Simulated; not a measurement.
**Ti: response to strain**

Aim: deform Ti (zz strain of +2 %) and compute stress, forces and field gradients with LAPW, PAW and all-electron datasets made for the crystal.

Method: DFT PBE, scalar-relativistic.

### 1 The structure to begin with

Symmetry: Im-3m, No. 229, cubic system. The conventional cell has a = 3.282 Å, b = 3.282 Å, c = 3.282 Å, α = 90.00°, β = 90.00°, γ = 90.00°. Ti (site symmetry m-3m) is surrounded by 8 Ti at 2.84 Å.

Structure file:

```cif
data_structure
_symmetry_space_group_name_H-M 'Im-3m'
_symmetry_Int_Tables_number 229
_cell_length_a 3.2820
_cell_length_b 3.2820
_cell_length_c 3.2820
_cell_angle_alpha 90.000
_cell_angle_beta 90.000
_cell_angle_gamma 90.000
_cell_volume 35.35
loop_
_atom_site_label
_atom_site_type_symbol
_atom_site_symmetry_multiplicity
_atom_site_Wyckoff_symbol
_atom_site_fract_x
_atom_site_fract_y
_atom_site_fract_z
_atom_site_occupancy
Ti1 Ti 2 a 0.00000 0.00000 0.00000 1
```

The file gives the conventional cell by its symmetry; the runs use the cell typed in the input.

### 2 The deformed structure

Space group Im-3m before, I4/mmm after.

### 3 Full-potential LAPW

input.yaml

```yaml
crystal:
  lattice:
    - [-1.641, 1.641, 1.67382]
    - [1.641, -1.641, 1.67382]
    - [1.641, 1.641, -1.67382]
  atoms:
    - { symbol: Ti, position: [0.0, 0.0, 0.0] }
kpoints:
  mp_grid: { grid: [14, 14, 14] }
  band_path:
    path:
      - [0.0, 0.0, 0.0]
      - [0.0, 0.0, 0.5]
      - [0.25, 0.25, 0.25]
      - [0.0, 0.5, 0.0]
      - [0.0, 0.0, 0.0]
      - [0.5, 0.5, -0.5]
      - [0.4902921953, 0.5097078047, -0.4902921953]
      - [-0.4902921953, 0.4902921953, 0.4902921953]
      - [0.0, 0.0, 0.0]
    npoints: 5
scf:
  occupations: { method: fermi_dirac, width: 0.05 }
hamiltonian:
  xc: pbe
  pseudopotentials: { kind: all_electron, lapw: { basis_error: 0.00025 } }
output:
  forces: true
  stress: true
  eigenvalues: true
```

Command:

```bash
dft run input.yaml --threads 1 --pin off --max-ram 3072MiB --backend cpu --events-out ev --progress --plain --runs-dir out
```

Standard output, shortened:

```text
LAPW: plane waves up to 8.255 Å⁻¹, error target 2.5e-4 eV per atom; small_component_spin mean_spin; Ti in spheres of 1.431 Å, 12 of its electrons in bands, Dirac shells []
[...]
Pseudopotentials: kind: all_electron
Pseudopotential: Ti, LAPW, valence charge 12, Koelling and Harmon's equation, gaussian nucleus
Functional definition: PBE
[...]
Crystal: 1 atoms, lattice volume = 18.030 Å³
Basis set: ecut = 259.64092334908094 eV, 177 PW (Γ), exchange–correlation at level 2
Bands: 10, of which v1, the nominal top of the filled ones, is band 6 counted from 1 (5 counted from 0)
Symmetry: 16 space group operations
Space group: I4/mmm (ITA 139), of the structure as read, at distance tolerance 2.6e-5 Å
k-points: 244 of 2744
[...]
SCF iter   1: F=—  HF=-23233.385240 eV  |F-HF|=—  |Δ(HF+E_count)|=         —  Δρ=2.35e-2  dr2=7.63e-2  ethr=6.32e-4  ⟨swp⟩=2.7  Hψ=17905  notcnv=0
[...]
SCF iter   6: F=-23233.218199 eV  HF=-23233.218199 eV  |F-HF|=8.84e-9  |Δ(HF+E_count)|=   3.03e-7  Δρ=3.47e-6  dr2=1.31e-9  ethr=1.04e-9  ⟨swp⟩=2.2  Hψ=7235  notcnv=0
[...]
NSCF: frozen V_eff on 41 k-points
SCF converged after 6 iterations
Free energy (F): -23233.218199 eV
[...]
E sigma→0 (E₀):  -23233.207753 eV
Entropy (-TS):   -0.020891 eV (-20.891 meV/atom)
Fermi energy:    12.948674 eV
[...]
--- Forces (eV/Å), atoms counted from 1 ---
  atom   1  Ti     0.00000000    -0.00000000     0.00000000
[...]
--- Stress (GPa, compression-positive) ---
       -4.437743      -0.000000       0.000000
       -0.000000      -4.437743      -0.000000
        0.000000      -0.000000      -3.960710
  P = ⅓ Tr σ = -4.2787 GPa (-42.787 kbar)
--- Band table (eV; the first three rows and the last of 244) ---
  k-point 0: bands = ["-43.6168", "-19.5280", "-19.5280", "-19.5263", "7.1022", "13.8667", "13.8667", "13.9995", "15.5100", "15.6645"]
[...]
```

It took 8.1 s on 1 thread of Intel Xeon 6975P-C (Granite Rapids), shared host; peak memory 0.41 GiB.

This run gives: pressure -4.28 GPa; no gap.

### 4 Frozen-core PAW

input.yaml

```yaml
crystal:
  lattice:
    - [-1.641, 1.641, 1.67382]
    - [1.641, -1.641, 1.67382]
    - [1.641, 1.641, -1.67382]
  atoms:
    - { symbol: Ti, position: [0.0, 0.0, 0.0] }
kpoints:
  mp_grid: { grid: [14, 14, 14] }
scf:
  occupations: { method: fermi_dirac, width: 0.05 }
hamiltonian:
  xc: pbe
  pseudopotentials: { kind: paw }
output:
  forces: true
  stress: true
  eigenvalues: true
  efg: { contact_densities: true }
```

Command:

```bash
dft run input.yaml --threads 1 --pin off --max-ram 3072MiB --backend cpu --events-out ev --progress --plain --runs-dir out
```

Standard output, shortened:

```text
[...]
Pseudopotentials: kind: paw
Pseudopotential: Ti, paw, valence charge 12, recommended cutoff 420 eV (normal)
[... 1 set-up line as earlier in the session ...]
[...]
Crystal: 1 atoms, lattice volume = 18.030 Å³
Basis set: ecut = 420 eV, 369 PW (Γ), exchange–correlation on 40×40×40 points (8 copies of the dense FFT grid, shifted against one another)
Bands: 10, of which v1, the nominal top of the filled ones, is band 6 counted from 1 (5 counted from 0)
[... 2 set-up lines as earlier in the session ...]
k-points: 244 of 2744
[...]
SCF iter   1: F=—  HF=-2499.554523 eV  |F-HF|=—  |Δ(HF+E_count)|=         —  Δρ=2.14e-3  dr2=7.52e-4  ethr=1.77e-3  ⟨swp⟩=4.4  Hψ=13034  notcnv=0
[...]
SCF iter   6: F=-2499.554311 eV  HF=-2499.554311 eV  |F-HF|=5.34e-10  |Δ(HF+E_count)|=   2.82e-9  Δρ=1.94e-6  dr2=7.80e-10  ethr=1.20e-10  ⟨swp⟩=1.8  Hψ=7476  notcnv=0
[...]
SCF converged after 6 iterations
Free energy (F): -2499.554311 eV
[...]
E sigma→0 (E₀):  -2499.543864 eV
Entropy (-TS):   -0.020893 eV (-20.893 meV/atom)
Fermi energy:    12.550771 eV
[...]
--- Forces (eV/Å), atoms counted from 1 ---
  atom   1  Ti    -0.00000000     0.00000000     0.00000000
[...]
--- Stress (GPa, compression-positive) ---
       -4.430558       0.000000      -0.000000
        0.000000      -4.430558       0.000000
        0.000000       0.000000      -3.957025
  P = ⅓ Tr σ = -4.2727 GPa (-42.727 kbar)
--- PAW observables at the nuclei: V_zz in 10²¹ V/m², potentials from the cell's mean, atoms counted from 1 ---
  atom   1  Ti V_zz =    +0.014434   η = 0.0000   by run symmetry: allowed
            electrostatic potential = -2530.541647 V   contact ρ = 56790.225047 e/Å³
--- Band table (eV; the first three rows and the last of 244) ---
  k-point 0: bands = ["-44.0132", "-19.9241", "-19.9241", "-19.9222", "6.7034", "13.4684", "13.4684", "13.6012", "15.1118", "15.2666"]
[...]
```

It took 1.7 s on 1 thread of Intel Xeon 6975P-C (Granite Rapids), shared host; peak memory 0.41 GiB.

Result: pressure -4.27 GPa; no gap.

### 5 All-electron PAW on datasets made for the crystal

Edit input.yaml of step 4 so:

```diff
@@ -13,3 +13,3 @@
   xc: pbe
-  pseudopotentials: { kind: paw }
+  pseudopotentials: { kind: all_electron, datasets: crystal }
 output:
```

Command:

```bash
dft run input.yaml --threads 1 --pin off --max-ram 3072MiB --backend cpu --events-out ev --progress --plain --runs-dir out
```

Standard output, shortened:

```text
[...]
band count auto-derived: 7 (N_el = 4.0; filled up to band 2; 6 by the electrons, moments and atoms)
[...]
[... 1 set-up line as earlier in the session ...]
Pseudopotential: Ti, paw, valence charge 12, recommended cutoff 260 eV (normal), Koelling and Harmon's equation, gaussian nucleus
[... 1 set-up line as earlier in the session ...]
[...]
Crystal: 1 atoms, lattice volume = 18.030 Å³
Basis set: ecut = 260 eV, 177 PW (Γ), exchange–correlation on 32×32×32 points (8 copies of the dense FFT grid, shifted against one another)
Bands: 7, of which v1, the nominal top of the filled ones, is band 2 counted from 1 (1 counted from 0)
[... 2 set-up lines as earlier in the session ...]
k-points: 244 of 2744
[...]
SCF iter   1: F=—  HF=-23233.437164 eV  |F-HF|=—  |Δ(HF+E_count)|=         —  Δρ=5.81e-2  dr2=6.65e-1  ethr=1.67e-2  ⟨swp⟩=2.1  Hψ=10534  notcnv=0
[...]
Fermi energy:    12.948600 eV
[...]
  The terms above E_closure are by the made datasets' own strengths, without shells solved beside the bands.
--- Forces (eV/Å), atoms counted from 1 ---
  atom   1  Ti     0.00000000     0.00000000    -0.00000000
[...]
--- Stress (GPa, compression-positive) ---
       -4.437331      -0.000000       0.000000
       -0.000000      -4.437331       0.000000
        0.000000       0.000000      -3.960243
  P = ⅓ Tr σ = -4.2783 GPa (-42.783 kbar)
  It holds what live shells' own plane waves past their cutoff add
--- PAW observables at the nuclei: V_zz in 10²¹ V/m², potentials from the cell's mean, atoms counted from 1 ---
  atom   1  Ti V_zz =    +0.012850   η = 0.0000   by run symmetry: allowed
            electrostatic potential = -2530.475728 V   contact ρ = 56837.620940 e/Å³
--- Band table (eV; the first three rows and the last of 244) ---
  k-point 0: bands = ["7.1022", "13.8666", "13.8666", "13.9994", "15.5098"]
[...]
```

Run time: 3.7 s. Hardware: 1 thread of Intel Xeon 6975P-C (Granite Rapids), shared host; peak memory 0.4 GiB.

In short: pressure -4.28 GPa; no gap.

### 6 Side by side

Stress (GPa, compression positive):

| method | xx | yy | zz | yz | xz | xy |
| --- | --- | --- | --- | --- | --- | --- |
| LAPW | -4.44 | -4.44 | -3.96 | 0.00 | 0.00 | 0.00 |
| PAW | -4.43 | -4.43 | -3.96 | 0.00 | 0.00 | 0.00 |
| crystal datasets | -4.44 | -4.44 | -3.96 | 0.00 | 0.00 | 0.00 |

| method | pressure (GPa) | Vzz Ti (10²¹ V/m²) | SCF cycles, all passes |
| --- | --- | --- | --- |
| LAPW | -4.28 | – | 6 |
| PAW | -4.27 | 0.01 | 6 |
| crystal datasets | -4.28 | 0.01 | 7 |

### 7 Results

| quantity | value |
| --- | --- |
| pressure | LAPW -4.28, PAW -4.27, crystal datasets -4.28 GPa |
| largest shear or deviatoric stress (LAPW) | 0.32 GPa |

What this shows: The largest part of the stress beyond the pressure is 0.32 GPa in size, in the zz component. No run of the undeformed cell stands beside it, so the pressure holds what the given cell had before the change. PAW: stress within 0.01 GPa of LAPW. Crystal datasets: stress within 0.01 GPa of LAPW.
